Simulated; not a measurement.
# Mg3ZnTe: what a guessed cell relaxes into, part 3 of 4

Aim: relax a trial structure of Mg3ZnTe and see where it ends.

DFT PBE, scalar-relativistic, plane waves, PAW. The steps go on from the part before.

## Step 7: Rough relaxation on the coarse mesh (after the kick)

input.yaml

```yaml
crystal:
  lattice:
    - [5.0779558071, 0.0, 0.0]
    - [0.0015895528, 5.118804201, 0.0]
    - [2.1242301912, 0.1716317845, 9.3843882198]
  atoms:
    - { symbol: Mg, position: [0.1196062754, 0.2191038047, 0.7257099447] }
    - { symbol: Mg, position: [0.6723013356, 0.9254135896, 0.2546363824] }
    - { symbol: Mg, position: [0.091560541, 0.8948793513, 0.4573272099] }
    - { symbol: Mg, position: [0.4831070918, 0.1224525991, 0.9502982209] }
    - { symbol: Mg, position: [0.6622206865, 0.435326235, 0.4760779798] }
    - { symbol: Mg, position: [0.9220774758, 0.4537928189, 0.0596918214] }
    - { symbol: Zn, position: [0.5429165906, 0.9449212503, 0.5589955228] }
    - { symbol: Zn, position: [0.9751819524, 0.9510471285, 0.9827627236] }
    - { symbol: Te, position: [0.738578448, 0.6551991321, 0.7742562865] }
    - { symbol: Te, position: [0.2924496031, 0.3978640904, 0.2602439079] }
basis:
  ecutwfc: 420
kpoints:
  mp_grid: { grid: [4, 4, 2] }
hamiltonian:
  xc: pbe
scf:
  occupations: { method: gaussian, width: 0.1 }
  lower_state_search: "off"
output:
  forces: true
  stress: true
  eigenvalues: true
relax:
  adjacent_minimum: "off"
  f_tol: 0.04
  max_steps: 70
  cell: { stress_tol: 0.4 }
```

Command:

```
dft run input.yaml --threads 1 --pin off --max-ram 2560MiB --backend cpu --events-out ev --progress --plain --runs-dir out
```

What it wrote:

```text
Warning: RAYON_NUM_THREADS=1 ignored (pool sized by the plan → 1); use --threads N
[... 10 set-up lines as earlier in the session ...]
Crystal: 10 atoms, lattice volume = 243.929 Å³
Basis set: ecut = 420 eV, 4769 PW (Γ), exchange–correlation on 72×72×144 points (8 copies of the dense FFT grid, shifted against one another)
Bands: 70, of which v1, the nominal top of the filled ones, is band 58 counted from 1 (57 counted from 0)
Symmetry: 1 space group operations
Space group: P1 (ITA 1), of the structure as read, at distance tolerance 6.2e-5 Å
k-points: 20 of 32 (time reversal used)
[... 10 set-up lines as earlier in the session ...]
SCF iter   1: F=—  HF=-32142.100136 eV  |F-HF|=—  |Δ(HF+E_count)|=         —  Δρ=2.52e-3  dr2=3.52e-2  ethr=1.77e-3  ⟨swp⟩=10.3  Hψ=6617  notcnv=0  defer=4
preconditioner: auto → Kerker (q_TF=auto, 2.410 Å⁻¹)  [metal: Δε(μ)=0.097 eV  Ē_g=8.212 eV  σ=0.100 eV  W_gap=0.50  n_scr=52 (ndim 8)  ℏωp=16.5 eV  f_vac=0.001  D(μ)=1.56/eV (n_scr^D=2)]
SCF iter   2: F=—  HF=-32142.093936 eV  |F-HF|=—  |Δ(HF+E_count)|=   6.20e-3  Δρ=1.79e-3  dr2=1.74e-2  ethr=3.04e-5  ⟨swp⟩=2.0  Hψ=1982  notcnv=0  defer=5
SCF iter   3: F=—  HF=-32142.093224 eV  |F-HF|=—  |Δ(HF+E_count)|=   7.12e-4  Δρ=1.93e-3  dr2=6.37e-3  ethr=1.50e-5  ⟨swp⟩=2.0  Hψ=1742  notcnv=0  defer=5
SCF iter   4: F=—  HF=-32142.090014 eV  |F-HF|=—  |Δ(HF+E_count)|=   3.21e-3  Δρ=3.01e-4  dr2=3.66e-4  ethr=5.49e-6  ⟨swp⟩=2.0  Hψ=1742  notcnv=0  defer=5
SCF iter   5: F=—  HF=-32142.089974 eV  |F-HF|=—  |Δ(HF+E_count)|=   3.91e-5  Δρ=1.30e-4  dr2=1.22e-4  ethr=3.15e-7  ⟨swp⟩=2.1  Hψ=1943  notcnv=0  defer=5
SCF iter   6: F=—  HF=-32142.089958 eV  |F-HF|=—  |Δ(HF+E_count)|=   1.62e-5  Δρ=5.79e-5  dr2=2.00e-5  ethr=1.05e-7  ⟨swp⟩=2.0  Hψ=1481  notcnv=0  defer=5
SCF iter   7: F=—  HF=-32142.090047 eV  |F-HF|=—  |Δ(HF+E_count)|=   8.87e-5  Δρ=3.37e-5  dr2=3.69e-6  ethr=1.72e-8  ⟨swp⟩=2.0  Hψ=1928  notcnv=0  defer=5
SCF iter   8: F=—  HF=-32142.090047 eV  |F-HF|=—  |Δ(HF+E_count)|=   2.17e-7  Δρ=2.89e-5  dr2=1.88e-6  ethr=3.18e-9  ⟨swp⟩=2.0  Hψ=1742  notcnv=0  defer=5
SCF iter   9: F=—  HF=-32142.090046 eV  |F-HF|=—  |Δ(HF+E_count)|=   5.81e-7  Δρ=9.88e-6  dr2=4.43e-7  ethr=1.62e-9  ⟨swp⟩=2.0  Hψ=1502  notcnv=0  defer=5
SCF iter  10: F=-32142.090046 eV  HF=-32142.090046 eV  |F-HF|=2.99e-8  |Δ(HF+E_count)|=   5.37e-8  Δρ=2.55e-6  dr2=5.58e-8  ethr=8.62e-11  ⟨swp⟩=9.2  Hψ=6852  notcnv=0
SCF 1 converged in 10 iterations: F = -32142.090046 eV  dr2 = 5.58e-8
relax step   1: F+E_penalty+E_count = -32142.09004607 eV  Δ(F+E_penalty+E_count) = +0.000e0 eV  max|allowed force component| = 5.938e-2 eV/Å  Δτ_max = 0.0000 Å  P = +0.121 GPa  Ω = 243.929 Å³  (10 SCF iters, dr2 threshold 1.00e-7 eV, accepted)
Crystal: 10 atoms, lattice volume = 244.596 Å³
Basis set: ecut = 420 eV, 4775 PW (Γ), exchange–correlation on 72×72×144 points (8 copies of the dense FFT grid, shifted against one another)
[... 2 set-up lines as earlier in the session ...]
iter 1 solved again at ethr=5.27e-6 eV; its pass at ethr=3.10e-3 eV (dr2=6.11e-3 eV) is discarded
SCF iter   1: F=—  HF=-32142.100392 eV  |F-HF|=—  |Δ(HF+E_count)|=         —  Δρ=1.46e-3  dr2=6.20e-3  ethr=5.27e-6  ⟨swp⟩=2.4  Hψ=6792  notcnv=0
preconditioner: auto → Resta (q_TF=auto, 2.409 Å⁻¹)  ε∞=5.1  [insulator: Δε(μ)=0.102 eV  Ē_g=8.160 eV  σ=0.100 eV  W_gap=0.52  n_scr=52 (ndim 8)  ℏωp=16.4 eV  f_vac=0.000  D(μ)=1.45/eV (n_scr^D=2)  ε∞_Penn≈5.1]
SCF iter   2: F=—  HF=-32142.099025 eV  |F-HF|=—  |Δ(HF+E_count)|=   1.37e-3  Δρ=7.04e-4  dr2=1.14e-3  ethr=5.27e-6  ⟨swp⟩=2.0  Hψ=2011  notcnv=0
SCF iter   3: F=—  HF=-32142.098883 eV  |F-HF|=—  |Δ(HF+E_count)|=   1.42e-4  Δρ=1.79e-4  dr2=6.40e-5  ethr=9.84e-7  ⟨swp⟩=2.0  Hψ=2442  notcnv=0
SCF iter   4: F=—  HF=-32142.098972 eV  |F-HF|=—  |Δ(HF+E_count)|=   8.88e-5  Δρ=1.45e-4  dr2=3.61e-5  ethr=5.52e-8  ⟨swp⟩=2.0  Hψ=1906  notcnv=0
SCF iter   5: F=—  HF=-32142.098959 eV  |F-HF|=—  |Δ(HF+E_count)|=   1.32e-5  Δρ=3.23e-5  dr2=3.58e-6  ethr=3.11e-8  ⟨swp⟩=2.0  Hψ=1933  notcnv=0
SCF iter   6: F=-32142.098959 eV  HF=-32142.098959 eV  |F-HF|=3.72e-8  |Δ(HF+E_count)|=   2.63e-7  Δρ=7.45e-6  dr2=2.25e-7  ethr=4.11e-10  ⟨swp⟩=5.3  Hψ=6825  notcnv=0
SCF 2 converged in 6 iterations: F = -32142.098959 eV  dr2 = 2.25e-7
relax step   2: F+E_penalty+E_count = -32142.09895875 eV  Δ(F+E_penalty+E_count) = -8.913e-3 eV  max|allowed force component| = 3.663e-2 eV/Å  Δτ_max = 0.0355 Å  P = +0.011 GPa  Ω = 244.596 Å³  energy of the carried Pulay correction = -7.640e-5 eV  (6 SCF iters, dr2 threshold 4.76e-7 eV, accepted)
Crystal: 10 atoms, lattice volume = 244.573 Å³
Basis set: ecut = 420 eV, 4771 PW (Γ), exchange–correlation on 72×72×144 points (8 copies of the dense FFT grid, shifted against one another)
iter 1 solved again at ethr=1.34e-5 eV; its pass at ethr=3.10e-3 eV (dr2=1.56e-2 eV) is discarded
SCF iter   1: F=—  HF=-32142.109176 eV  |F-HF|=—  |Δ(HF+E_count)|=         —  Δρ=2.10e-3  dr2=1.62e-2  ethr=1.34e-5  ⟨swp⟩=2.1  Hψ=6719  notcnv=0
preconditioner: auto → Kerker (q_TF=auto, 2.409 Å⁻¹)  [metal: Δε(μ)=0.099 eV  Ē_g=8.159 eV  σ=0.100 eV  W_gap=0.43  n_scr=52 (ndim 8)  ℏωp=16.5 eV  f_vac=0.000  D(μ)=1.54/eV (n_scr^D=2)]
SCF iter   2: F=—  HF=-32142.106666 eV  |F-HF|=—  |Δ(HF+E_count)|=   2.51e-3  Δρ=1.09e-3  dr2=5.38e-3  ethr=1.34e-5  ⟨swp⟩=2.0  Hψ=1721  notcnv=0
SCF iter   3: F=—  HF=-32142.105968 eV  |F-HF|=—  |Δ(HF+E_count)|=   6.97e-4  Δρ=4.04e-4  dr2=7.39e-4  ethr=4.64e-6  ⟨swp⟩=2.0  Hψ=2042  notcnv=0
SCF iter   4: F=—  HF=-32142.105865 eV  |F-HF|=—  |Δ(HF+E_count)|=   1.03e-4  Δρ=2.49e-4  dr2=2.11e-4  ethr=6.37e-7  ⟨swp⟩=2.0  Hψ=1816  notcnv=0
SCF iter   5: F=—  HF=-32142.105813 eV  |F-HF|=—  |Δ(HF+E_count)|=   5.22e-5  Δρ=8.24e-5  dr2=5.21e-5  ethr=1.82e-7  ⟨swp⟩=2.0  Hψ=1662  notcnv=0
SCF iter   6: F=—  HF=-32142.105817 eV  |F-HF|=—  |Δ(HF+E_count)|=   4.71e-6  Δρ=2.58e-5  dr2=3.17e-6  ethr=4.49e-8  ⟨swp⟩=2.1  Hψ=2069  notcnv=0
SCF iter   7: F=—  HF=-32142.105876 eV  |F-HF|=—  |Δ(HF+E_count)|=   5.83e-5  Δρ=1.98e-5  dr2=8.66e-7  ethr=2.73e-9  ⟨swp⟩=2.0  Hψ=1973  notcnv=0
SCF iter   8: F=—  HF=-32142.105876 eV  |F-HF|=—  |Δ(HF+E_count)|=   2.01e-7  Δρ=1.01e-5  dr2=2.69e-7  ethr=7.47e-10  ⟨swp⟩=2.0  Hψ=1843  notcnv=0
SCF iter   9: F=—  HF=-32142.105876 eV  |F-HF|=—  |Δ(HF+E_count)|=   6.59e-8  Δρ=2.82e-6  dr2=4.60e-8  ethr=2.32e-10  ⟨swp⟩=2.0  Hψ=1813  notcnv=0
SCF iter  10: F=—  HF=-32142.105876 eV  |F-HF|=—  |Δ(HF+E_count)|=   1.62e-9  Δρ=1.17e-6  dr2=6.75e-9  ethr=3.97e-11  ⟨swp⟩=2.0  Hψ=2042  notcnv=0
SCF iter  11: F=-32142.105876 eV  HF=-32142.105876 eV  |F-HF|=1.96e-10  |Δ(HF+E_count)|=  5.09e-10  Δρ=3.73e-7  dr2=7.62e-10  ethr=5.52e-12  ⟨swp⟩=4.5  Hψ=4658  notcnv=0
SCF 3 converged in 11 iterations: F = -32142.105876 eV  dr2 = 7.62e-10
relax step   3: F+E_penalty+E_count = -32142.10587552 eV  Δ(F+E_penalty+E_count) = -6.917e-3 eV  max|allowed force component| = 5.446e-2 eV/Å  Δτ_max = 0.0508 Å  P = -0.016 GPa  Ω = 244.573 Å³  energy of the carried Pulay correction = -7.377e-5 eV  (11 SCF iters, accepted)
[... from here on, the SCF cycles and remarks between the steps are left out ...]
relax step   4: F+E_penalty+E_count = -32142.11332944 eV  Δ(F+E_penalty+E_count) = -7.454e-3 eV  max|allowed force component| = 8.421e-2 eV/Å  Δτ_max = 0.0613 Å  P = -0.035 GPa  Ω = 244.295 Å³  energy of the carried Pulay correction = -4.189e-5 eV  (9 SCF iters, dr2 threshold 1.85e-7 eV, accepted)
relax step   5: F+E_penalty+E_count = -32142.11522250 eV  Δ(F+E_penalty+E_count) = -1.893e-3 eV  max|allowed force component| = 1.393e-1 eV/Å  Δτ_max = 0.1801 Å  P = +0.112 GPa  Ω = 242.931 Å³  energy of the carried Pulay correction = +1.146e-4 eV  (10 SCF iters, dr2 threshold 4.43e-7 eV, accepted)
relax step   6: F+E_penalty+E_count = -32142.12994465 eV  Δ(F+E_penalty+E_count) = -1.472e-2 eV  max|allowed force component| = 4.647e-2 eV/Å  Δτ_max = 0.0421 Å  P = +0.001 GPa  Ω = 243.406 Å³  energy of the carried Pulay correction = +6.001e-5 eV  (6 SCF iters, dr2 threshold 1.00e-6 eV, accepted)
relax step   7: F+E_penalty+E_count = -32142.14544957 eV  Δ(F+E_penalty+E_count) = -1.550e-2 eV  max|allowed force component| = 6.877e-2 eV/Å  Δτ_max = 0.1706 Å  P = -0.088 GPa  Ω = 242.558 Å³  energy of the carried Pulay correction = +1.576e-4 eV  (9 SCF iters, dr2 threshold 1.35e-7 eV, accepted)
relax step   8: F+E_penalty+E_count = -32142.15547639 eV  Δ(F+E_penalty+E_count) = -1.003e-2 eV  max|allowed force component| = 1.056e-1 eV/Å  Δτ_max = 0.1950 Å  P = +0.124 GPa  Ω = 241.076 Å³  energy of the carried Pulay correction = +3.290e-4 eV  (9 SCF iters, dr2 threshold 2.96e-7 eV, accepted)
relax step   9: F+E_penalty+E_count = -32142.16120779 eV  Δ(F+E_penalty+E_count) = -5.731e-3 eV  max|allowed force component| = 7.472e-2 eV/Å  Δτ_max = 0.0386 Å  P = +0.084 GPa  Ω = 241.650 Å³  energy of the carried Pulay correction = +2.625e-4 eV  (8 SCF iters, dr2 threshold 6.97e-7 eV, accepted)
relax step  10: F+E_penalty+E_count = -32142.16602855 eV  Δ(F+E_penalty+E_count) = -4.821e-3 eV  max|allowed force component| = 3.139e-2 eV/Å  Δτ_max = 0.0549 Å  P = -0.039 GPa  Ω = 242.763 Å³  energy of the carried Pulay correction = +1.340e-4 eV  (8 SCF iters, dr2 threshold 3.49e-7 eV, accepted)
relax step  11: F+E_penalty+E_count = -32142.16700408 eV  Δ(F+E_penalty+E_count) = -9.755e-4 eV  max|allowed force component| = 4.775e-2 eV/Å  Δτ_max = 0.0870 Å  P = +0.010 GPa  Ω = 242.629 Å³  energy of the carried Pulay correction = +1.494e-4 eV  (10 SCF iters, accepted)
relax step  12: F+E_penalty+E_count = -32142.16889769 eV  Δ(F+E_penalty+E_count) = -1.894e-3 eV  max|allowed force component| = 3.003e-2 eV/Å  Δτ_max = 0.0359 Å  P = -0.017 GPa  Ω = 242.759 Å³  energy of the carried Pulay correction = +1.344e-4 eV  (7 SCF iters, dr2 threshold 1.42e-7 eV, accepted)
Basis set: ecut = 420 eV, 4763 PW (Γ), exchange–correlation on 72×72×128 points (8 copies of the dense FFT grid, shifted against one another)
[... 1 set-up line as earlier in the session ...]
iter 1 solved again at ethr=1.57e-7 eV; its pass at ethr=3.10e-3 eV (dr2=1.82e-4 eV) is discarded
SCF iter   1: F=—  HF=-32142.166651 eV  |F-HF|=—  |Δ(HF+E_count)|=         —  Δρ=4.14e-4  dr2=1.04e-5  ethr=1.57e-7  ⟨swp⟩=3.5  Hψ=10095  notcnv=0
preconditioner: auto → Kerker (q_TF=auto, 2.412 Å⁻¹)  [metal: Δε(μ)=0.034 eV  Ē_g=8.186 eV  σ=0.100 eV  W_gap=0.19  n_scr=50 (ndim 8)  ℏωp=16.5 eV  f_vac=0.000  D(μ)=2.47/eV (n_scr^D=10)]
SCF iter   2: F=—  HF=-32142.168820 eV  |F-HF|=—  |Δ(HF+E_count)|=   2.17e-3  Δρ=2.15e-4  dr2=5.18e-6  ethr=9.00e-9  ⟨swp⟩=2.0  Hψ=2059  notcnv=0
SCF iter   3: F=—  HF=-32142.169522 eV  |F-HF|=—  |Δ(HF+E_count)|=   7.02e-4  Δρ=7.67e-5  dr2=3.99e-7  ethr=4.47e-9  ⟨swp⟩=2.0  Hψ=1816  notcnv=0
SCF iter   4: F=—  HF=-32142.169618 eV  |F-HF|=—  |Δ(HF+E_count)|=   9.66e-5  Δρ=3.36e-6  dr2=2.88e-8  ethr=3.44e-10  ⟨swp⟩=2.0  Hψ=1890  notcnv=0
SCF iter   5: F=—  HF=-32142.169618 eV  |F-HF|=—  |Δ(HF+E_count)|=   6.05e-8  Δρ=1.62e-6  dr2=9.03e-9  ethr=5.52e-12  ⟨swp⟩=7.2  Hψ=5692  notcnv=0
SCF iter   6: F=-32142.169618 eV  HF=-32142.169618 eV  |F-HF|=1.72e-9  |Δ(HF+E_count)|=   2.53e-9  Δρ=1.40e-6  dr2=4.49e-9  ethr=5.52e-12  ⟨swp⟩=4.4  Hψ=4313  notcnv=0
SCF 13 converged in 6 iterations: F = -32142.169618 eV  dr2 = 4.49e-9
relax step  13: F+E_penalty+E_count = -32142.16961835 eV  Δ(F+E_penalty+E_count) = -7.207e-4 eV  max|allowed force component| = 3.004e-2 eV/Å  Δτ_max = 0.0000 Å  P = -0.010 GPa  Ω = 242.759 Å³  stress off target by 6.60e-2 GPa  SCF on the basis re-selected at this cell (its energy is not comparable with the rows above)  (6 SCF iters)
basis re-selected at this cell: Δ(F+E_penalty+E_count) = -7.207e-4 eV, ΔP = +0.007 GPa vs the last step (what re-selecting the basis moved, of the pressure what is left beyond the Pulay correction that the steps carried, after the strain that the cell walked since its last selection, with what the two solves' SCF thresholds leave and, on support functions, any second-order correction that the steps lacked; it is no measure of the basis error at this ecutwfc). The dense FFT grid was sized anew with the basis: this SCF ran on 36×36×64 points, the steps before it on 36×36×72, so part of this shift can come from that change (see relax.cell in the input reference). This SCF's stress stands 6.60e-2 GPa from its target on what of the cell is left free (relax.cell.stress_tol is 4.00e-1 GPa) and its largest allowed force component is 3.00e-2 eV/Å (relax.f_tol is 4.00e-2 eV/Å): within both
SCF converged after 6 iterations
Free energy (F): -32142.169618 eV
Harris-Foulkes:  -32142.169618 eV  (|F-HF|=1.72e-9)
Internal energy: -32142.157256 eV  (E = F + TS)
E sigma→0 (E₀):  -32142.163437 eV
Entropy (-TS):   -0.012362 eV (-1.236 meV/atom)
Fermi energy:    7.142017 eV
--- Per-component energies (eV) ---
  E_band       = -2654.711541
  E_kinetic    = 1072.893839
  E_local      = -16064.193851  (includes V_loc(G=0)·N_el)
  E_nonlocal   = 1171.432423
  E_hartree    = 6705.239877
  E_xc         = -695.305200
  E_vxc        = -534.420827  (∫ρ·V_xc dr)
  E_paw        = -14727.621745  (= ΣΔE_a)
  E_vpaw       = -1710.901515  (= ΣTr[D̂ρ^β])
  E_aug_tail   = -0.001110  (compensation charges beyond the density's cutoff)
  E_ewald      = -9604.601490
  E_smearing   = -0.012362  (= −TS)
  E_closure    = -0.000000  (closes the sum)
  Σ components = -32142.169618   (vs F -32142.169618, Δ=0.00e0)
--- Forces (eV/Å), atoms counted from 1 ---
  atom   1  Mg     0.01703696    -0.01206413    -0.00862931
  atom   2  Mg    -0.00716486    -0.00420173     0.00712485
  atom   3  Mg     0.00403677     0.00202424     0.00105157
  atom   4  Mg    -0.00507247    -0.00285845    -0.00343591
  atom   5  Mg     0.00379304    -0.00174857     0.00447426
  atom   6  Mg     0.00724108    -0.00638220    -0.00328273
  atom   7  Zn    -0.00114088    -0.00540719     0.00034205
  atom   8  Zn     0.00746439     0.00883443     0.00561847
  atom   9  Te    -0.03003867     0.01540200     0.00330854
  atom  10  Te     0.00385731     0.00639650    -0.00655985
  max |Σ_I F_I| component: 1.27e-5 eV/Å
--- Stress (GPa, compression-positive) ---
        0.003753       0.010022       0.000979
        0.010022      -0.064134       0.006362
        0.000979       0.006362       0.031388
  P = ⅓ Tr σ = -0.0097 GPa (-0.097 kbar)
--- Band table (eV; the first three rows and the last of 20) ---
  k-point 0: bands = ["-69.3853", "-69.3546", "-69.3288", "-69.2872", "-69.1923", "-69.0684", "-36.1679", "-36.1398", "-36.1362", "-36.1186", "-36.1135", "-36.1064", "-36.0958", "-36.0733", "-36.0630", "-36.0553", "-36.0488", "-36.0082", "-35.9736", "-35.9580", "-35.9130", "-35.8496", "-35.8396", "-35.7834", "-30.1501", "-30.1462", "-30.1167", "-30.0915", "-30.0834", "-30.0231", "-30.0151", "-30.0077", "-29.9875", "-29.9858", "-4.8142", "-4.4944", "-0.2651", "-0.2327", "-0.2139", "-0.1832", "-0.1508", "-0.1373", "-0.1220", "-0.0933", "-0.0846", "-0.0647", "0.6633", "1.7409", "3.1200", "3.5078", "3.8579", "4.0183", "4.1576", "4.3175", "5.4334", "6.3606", "6.9417", "7.0445", "7.4559", "7.6272", "7.8956", "8.2627", "8.6249", "9.5673", "9.8341", "10.1785", "10.3390", "10.6918", "11.1048", "11.6225"]
  k-point 1: bands = ["-69.3853", "-69.3546", "-69.3288", "-69.2872", "-69.1923", "-69.0684", "-36.1679", "-36.1398", "-36.1362", "-36.1186", "-36.1135", "-36.1064", "-36.0958", "-36.0733", "-36.0630", "-36.0553", "-36.0488", "-36.0082", "-35.9736", "-35.9580", "-35.9130", "-35.8496", "-35.8396", "-35.7834", "-30.1501", "-30.1462", "-30.1167", "-30.0915", "-30.0834", "-30.0231", "-30.0151", "-30.0077", "-29.9875", "-29.9858", "-4.7685", "-4.5510", "-0.2489", "-0.2286", "-0.2130", "-0.1834", "-0.1499", "-0.1328", "-0.1194", "-0.0935", "-0.0849", "-0.0656", "0.9242", "1.3274", "3.4009", "3.5728", "3.7160", "3.8260", "4.1817", "4.5513", "5.5833", "5.6424", "6.5335", "6.9795", "7.5148", "7.9109", "8.3953", "8.7666", "9.1728", "9.6924", "10.0201", "10.2417", "10.5107", "10.5731", "10.7974", "11.1025"]
  k-point 2: bands = ["-69.3853", "-69.3546", "-69.3288", "-69.2872", "-69.1923", "-69.0684", "-36.1679", "-36.1398", "-36.1363", "-36.1187", "-36.1135", "-36.1064", "-36.0958", "-36.0733", "-36.0630", "-36.0553", "-36.0488", "-36.0082", "-35.9736", "-35.9580", "-35.9131", "-35.8496", "-35.8396", "-35.7834", "-30.1501", "-30.1462", "-30.1167", "-30.0915", "-30.0834", "-30.0231", "-30.0151", "-30.0077", "-29.9875", "-29.9858", "-4.7179", "-4.4443", "-0.2551", "-0.2244", "-0.2038", "-0.1681", "-0.1464", "-0.1295", "-0.1222", "-0.0928", "-0.0889", "-0.0673", "0.9561", "1.3306", "2.6890", "3.1098", "3.6799", "3.8686", "4.0940", "5.0069", "5.1029", "6.1542", "6.4880", "6.9392", "7.4990", "7.7949", "8.3246", "8.4920", "9.1125", "9.3837", "9.7298", "9.8961", "10.0221", "10.4390", "10.7113", "11.4249"]
  k-point 19: bands = ["-69.3853", "-69.3546", "-69.3288", "-69.2872", "-69.1923", "-69.0684", "-36.1680", "-36.1398", "-36.1363", "-36.1187", "-36.1135", "-36.1063", "-36.0958", "-36.0735", "-36.0630", "-36.0553", "-36.0488", "-36.0083", "-35.9736", "-35.9580", "-35.9130", "-35.8496", "-35.8396", "-35.7835", "-30.1501", "-30.1462", "-30.1166", "-30.0916", "-30.0833", "-30.0231", "-30.0151", "-30.0077", "-29.9875", "-29.9857", "-4.5265", "-4.3115", "-0.2558", "-0.2074", "-0.1741", "-0.1540", "-0.1384", "-0.1248", "-0.1111", "-0.0956", "-0.0857", "-0.0760", "1.5147", "1.7371", "2.0382", "2.5354", "2.8912", "3.1149", "3.7444", "3.9823", "4.8000", "4.9405", "6.0789", "6.3805", "6.7668", "8.2485", "8.9850", "9.6638", "10.0336", "10.5021", "10.7196", "11.0150", "11.5941", "12.3337", "12.5645", "12.6219"]
--- Relaxed structure (12 steps of the walk, 12 accepted, 1 SCFs on fresh bases) ---
  F+E_penalty+E_count = -32142.16961835 eV   max|allowed force component| = 3.004e-2 eV/Å   (the final SCF, on the basis selected at the relaxed cell)
  cell:  # Å, volume = 242.7591 Å³
    - [5.2943919221972635, -0.32259430924069105, -0.00402296167425082]
    - [-0.32353203774610223, 4.955269001421674, 0.16483651399954272]
    - [2.1964324066139147, 0.333402796212769, 9.304075722152696]
  atoms:
    - { symbol: Mg, position: [0.17523491182757883, 0.354202576497006, 0.720430144908981] }
    - { symbol: Mg, position: [0.6703176650952979, 0.892878525848612, 0.24893500881626218] }
    - { symbol: Mg, position: [0.051687125424657726, 0.9212978411923743, 0.4833610148903495] }
    - { symbol: Mg, position: [0.47079275216000765, 0.10293439022822434, 0.9557101986132269] }
    - { symbol: Mg, position: [0.6804502651911688, 0.39886116429655977, 0.46302634826068595] }
    - { symbol: Mg, position: [0.9746603057450479, 0.4752960843971371, 0.06019039065386157] }
    - { symbol: Zn, position: [0.49548256037322547, 0.8803515099314614, 0.5683940898791711] }
    - { symbol: Zn, position: [0.9610373118878539, 0.9782198929248019, 0.9648256909144628] }
    - { symbol: Te, position: [0.7029815740584664, 0.6511235851648705, 0.7877297876824642] }
    - { symbol: Te, position: [0.31735552843669407, 0.3448344294189528, 0.2473973252805351] }
```

Run time: 6.2 min. Hardware: 1 thread of Arm Neoverse V2, shared host; peak memory 0.59 GiB.

Step by step:

```
step  energy from step 1 (eV/cell)  largest force component (eV/Å)  pressure (GPa)  volume (Å³)
   1                        0.0000                          0.0594            0.12       243.93
   2                       -0.0089                          0.0366            0.01       244.60
   3                       -0.0158                          0.0545           -0.02       244.57
   4                       -0.0233                          0.0842           -0.03       244.29
   5                       -0.0252                          0.1393            0.11       242.93
   6                       -0.0399                          0.0465            0.00       243.41
   7                       -0.0554                          0.0688           -0.09       242.56
   8                       -0.0654                          0.1056            0.12       241.08
   9                       -0.0712                          0.0747            0.08       241.65
  10                       -0.0760                          0.0314           -0.04       242.76
  11                       -0.0770                          0.0477            0.01       242.63
  12                       -0.0789                          0.0300           -0.02       242.76
  13                       -0.0796                          0.0300           -0.01       242.76
```

Step 1 is the start. Step 13 repeats the geometry before it on a plane-wave basis chosen anew for that cell, so its energy need not be comparable with the rows above.

|  | before | after | change |
| --- | --- | --- | --- |
| a (Å) | 5.078 | 5.304 | +4.5 % |
| b (Å) | 5.119 | 4.969 | -2.9 % |
| c (Å) | 9.623 | 9.566 | -0.6 % |
| α (°) | 88.97 | 87.01 | -2.2 % |
| β (°) | 77.25 | 76.92 | -0.4 % |
| γ (°) | 89.98 | 97.22 | +8.0 % |
| volume (Å³/atom) | 24.39 | 24.28 | -0.5 % |
| shortest distance (Å) | 2.635 | 2.630 | -0.2 % |
| space group (0.01 Å) | P1 | P1 | same |

(Part 3 of 4 ends here.)
